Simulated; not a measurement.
# Ta2C: a test of stability by relaxation, part 3 of 3

The task, for Ta2C: break the symmetry and see whether a relaxation comes back and disturb the structure and relax it again.

DFT PBE, scalar-relativistic, plane waves, PAW.

### 9 The disturbed cell, one point

The input, input.yaml:

```yaml
crystal:
  lattice:
    - [3.1222583856, 0.0, 0.0]
    - [-1.5611291928, 2.7039550791, 0.0]
    - [0.0, 0.0, 4.961027497]
  atoms:
    - { symbol: Ta, position: [0.3382138205, 0.6473103535, 0.2591606155] }
    - { symbol: Ta, position: [0.6211694753, 0.3097433341, 0.7600186641] }
    - { symbol: C, position: [0.0406167042, 0.0429463124, -0.0191792797] }
basis:
  ecutwfc: 420
kpoints:
  mp_grid: { grid: [12, 12, 8] }
hamiltonian:
  xc: pbe
scf:
  occupations: { method: gaussian, width: 0.15 }
output:
  forces: true
  stress: true
  eigenvalues: true
  write_density: true
  write_potential: true
  elf: true
  volumetric_format: npy
```

The run is started by

```bash
$ dft run input.yaml --threads 1 --pin off --max-ram 2560MiB --backend cpu --events-out ev --progress --plain --runs-dir out
```

Standard output, shortened:

```text
Warning: RAYON_NUM_THREADS=1 ignored (pool sized by the plan → 1); use --threads N
[...]
Pseudopotentials: kind: paw
Pseudopotential: Ta, paw, valence charge 13, recommended cutoff 420 eV (normal), Ta.paw
Pseudopotential: C, paw, valence charge 4, recommended cutoff 420 eV (normal), C.paw
Functional definition: PBE
[...]
Crystal: 3 atoms, lattice volume = 41.883 Å³
[...]
--- Stress (GPa, compression-positive) ---
       11.125633       4.605989     -10.003910
        4.605989       3.466215      -3.063895
      -10.003910      -3.063894       8.688088
  P = ⅓ Tr σ = 7.7600 GPa (77.600 kbar)
--- Band table (eV; the first three rows and the last of 580) ---
  k-point 0: bands = ["-49.6601", "-49.4683", "-16.5989", "-15.9628", "-15.9320", "-15.8635", "-15.7686", "-15.7214", "5.2885", "11.3952", "14.3073", "14.4204", "15.2560", "17.6955", "18.6639", "18.9417", "18.9710", "19.4687", "20.3927"]
[...]
```

Wall time 32 s (1 thread of Intel Xeon Platinum 8488C (Sapphire Rapids), shared host); peak memory 0.74 GiB.

Density in a lattice plane of the grid's cell (edges 3.12 and 4.96 Å, at 0.043 of the third edge), which holds C.

Ten even steps from '0' (0.14 e/Å³) to '9' (2.27 e/Å³):
```
7786421110112357
6765422222111245
4443334554321223
2222236897531111
0111136998531000
0000125776420000
0000012343210000
0000000111000000
0000000000000000
0000000000000000
0000000000000000
0000000000000000
0000000011000000
0000000111100000
0000000111100000
1110000111000001
2221100000000112
4443210000001123
6665321000001246
7776421000011357
```
Columns run along the first of these edges and rows up along the second, over one cell in 16 and 20 even steps from the bottom left corner. Atoms in the plane (fractional): C at (0.04, 0.98).

ELF in the same plane.

Values, 12 rows by 8 columns:
```
0.41 0.61 0.73 0.28 0.16 0.19 0.53 0.74
0.78 0.75 0.38 0.35 0.50 0.37 0.25 0.66
0.55 0.39 0.19 0.52 0.65 0.50 0.17 0.33
0.33 0.20 0.11 0.36 0.51 0.34 0.14 0.23
0.37 0.30 0.20 0.19 0.24 0.22 0.25 0.33
0.44 0.45 0.43 0.40 0.38 0.39 0.42 0.43
0.43 0.45 0.44 0.37 0.32 0.32 0.35 0.40
0.38 0.37 0.30 0.23 0.24 0.22 0.23 0.32
0.44 0.39 0.24 0.17 0.21 0.19 0.19 0.34
0.70 0.66 0.44 0.19 0.14 0.14 0.28 0.59
0.69 0.71 0.73 0.43 0.21 0.25 0.58 0.78
0.08 0.28 0.78 0.55 0.23 0.32 0.69 0.70
```
Columns run along the first of these edges and rows up along the second, over one cell in 8 and 12 even steps from the bottom left corner. Atoms in the plane (fractional): C at (0.04, 0.98).

Both are smooth fields of the valence electrons: close to the nuclei they are not physical.

Outside the cores ELF peaks at 0.79 beside C, off the lines to its neighbours, 0.7 Å from C; 0.78 in the shell around C, 0.7 Å from C; 0.75 between the atoms, 1.8 Å from Ta.

### 10 Relaxing from there

input.yaml: that of step 9 with these lines changed.

```diff
@@ -21,5 +21,5 @@
   eigenvalues: true
-  write_density: true
-  write_potential: true
-  elf: true
-  volumetric_format: npy
+relax:
+  adjacent_minimum: "off"
+  f_tol: 0.01
+  max_steps: 80
```

The run is started by

```bash
$ dft run input.yaml --threads 1 --pin off --max-ram 2560MiB --backend cpu --events-out ev --progress --plain --runs-dir out
```

Standard output, shortened:

```text
Warning: output.stress: scf.convergence.dr2_threshold = 1e-7 eV (the SCF's general default) is looser than the 3e-10 eV advised for a printed stress (1e-10 eV for each atom of the cell: 3). What an SCF threshold leaves in a stress goes as its square root, and in the free energy as the [...]
Warning: RAYON_NUM_THREADS=1 ignored (pool sized by the plan → 1); use --threads N
[...]
[... 3 set-up lines as earlier in the session ...]
[...]
  k-point 0: bands = ["-49.6284", "-49.5647", "-16.5816", "-15.9386", "-15.9385", "-15.8316", "-15.8315", "-15.7474", "5.3031", "11.4865", "14.6849", "14.6851", "15.1521", "18.2588", "18.7535", "18.7539", "19.3490", "19.3503", "20.5676"]
[...]
--- Relaxed structure (6 steps of the walk, 5 accepted, 0 SCFs on fresh bases) ---
  F+E_penalty+E_count = -20117.29993431 eV   max|allowed force component| = 2.777e-3 eV/Å
  atoms:
    - { symbol: Ta, position: [0.33334181904886606, 0.6667019683309052, 0.252566216018748] }
    - { symbol: Ta, position: [0.6666397133102695, 0.3332699606400781, 0.7474347557244709] }
    - { symbol: C, position: [1.8467640864481747e-5, 2.8071029016639764e-5, -9.718432189875043e-7] }
```

It took 2.5 min on 1 thread of Intel Xeon Platinum 8488C (Sapphire Rapids), shared host; peak memory 0.81 GiB.

Relaxation path:

| step | energy from step 1 (eV/cell) | largest force component (eV/Å) |
| --- | --- | --- |
| 1 | 0.0000 | 3.4812 |
| 2 | -0.5810 | 1.2623 |
| 3 | -0.6913 | 0.0253 |
| 4 | -0.6913 | 0.0255 |
| 5 | -0.6912 | 0.0613 |
| 6 | -0.6913 | 0.0028 |

Step 1 is the start. Step 5 was tried and not accepted.

### 11 Changed: preconditioner kerker_dos, accuracy low, ecutwfc left out

The input, input.yaml:

```yaml
crystal:
  lattice:
    - [3.1222583856, 0.0, 0.0]
    - [-1.5611291928, 2.7039550791, 0.0]
    - [0.0, 0.0, 4.961027497]
  atoms:
    - { symbol: Ta, position: [0.333341819, 0.6667019683, 0.252566216] }
    - { symbol: Ta, position: [0.6666397133, 0.3332699606, 0.7474347557] }
    - { symbol: C, position: [1.84676e-05, 2.8071e-05, -9.718e-07] }
kpoints:
  mp_grid: { grid: [12, 12, 8] }
hamiltonian:
  xc: pbe
scf:
  occupations: { method: gaussian, width: 0.15 }
  mixing: { preconditioner: kerker_dos }
output:
  forces: true
  eigenvalues: true
  stress: true
accuracy: low
```

The run is started by

```bash
$ dft run input.yaml --threads 1 --pin off --max-ram 2560MiB --backend cpu --events-out ev --progress --plain --runs-dir out
```

Standard output, shortened:

```text
Warning: the atoms were moved onto the symmetric positions of the space group found under crystal.symmetry.tolerance 1.0e-5 (fractional; no operation is sought that the atoms, as they stand in a round, miss by more than twice it, and no atom is moved by as much as it), and the run uses [...]
Warning: RAYON_NUM_THREADS=1 ignored (pool sized by the plan → 1); use --threads N
[...]
[... 3 set-up lines as earlier in the session ...]
[...]
  atom   1  Ta     0.00000000    -0.00034214    -0.00307019
  atom   2  Ta     0.00000000     0.00237373     0.00291937
  atom   3  C      0.00000000    -0.00203132     0.00013797
[...]
--- Stress (GPa, compression-positive) ---
        0.014066       0.000000       0.000000
        0.000000       0.012880      -0.007894
        0.000000      -0.007894       0.098776
  P = ⅓ Tr σ = 0.0419 GPa (0.419 kbar)
--- Band table (eV; the first three rows and the last of 320) ---
  k-point 0: bands = ["-49.6284", "-49.5646", "-16.5816", "-15.9386", "-15.9385", "-15.8315", "-15.8314", "-15.7474", "5.3030", "11.4864", "14.6848", "14.6850", "15.1521", "18.2587", "18.7535", "18.7539", "19.3490", "19.3502", "20.5677"]
[...]
```

Wall time 12 s (1 thread of Intel Xeon Platinum 8488C (Sapphire Rapids), shared host); peak memory 0.57 GiB.

```csv
run,ending,energy change,pressure (GPa),gap (eV),force (eV/Å),cycles,time
step 10,converged,0,0.0,0.00,0.00,-,2.5 min
variant,converged,0.0 meV/atom,0.0,0.00,0.00,6,12 s
```

The changed input (mixing and accuracy level) leaves the energy the same to the digits printed.

### 12 Summary of results

What follows sums up all 3 parts. Changes of volume or cell count from the first structure of part 1.

| quantity | value |
| --- | --- |
| cost of the disturbance (test of stability by relaxation, step 3) | 19.8 meV/atom |
| end of the relaxation, from the reference (test of stability by relaxation, step 3) | -0.0 meV/atom |
| final space group (test of stability by relaxation, step 3) | P-3m1 (tolerance 0.05 Å; reference P-3m1) |
| volume change (test of stability by relaxation, step 3) | +0.02 % |
| cost of the disturbance (test of stability by relaxation, step 8) | 230.4 meV/atom |
| end of the relaxation, from the reference (test of stability by relaxation, step 8) | -0.0 meV/atom |
| final space group (test of stability by relaxation, step 8) | P-3m1 (tolerance 0.05 Å; reference P-3m1) |
| step 6, run with pseudopotentials.kind nc, spin_polarized true, spin_orbit true (against step 5) | refused |
| step 11, run with preconditioner kerker_dos, accuracy low, ecutwfc left out (against step 10) | 0.0 meV/atom |

Test of stability by relaxation, step 3: it comes back to the reference (within 1.5 meV/atom), so the structure resists this disturbance. Test of stability by relaxation, step 8: the relaxation returns to the undisturbed structure, within 1.5 meV/atom: a sign of a true local minimum against this disturbance. Spin-orbit coupling is left out for Ta.
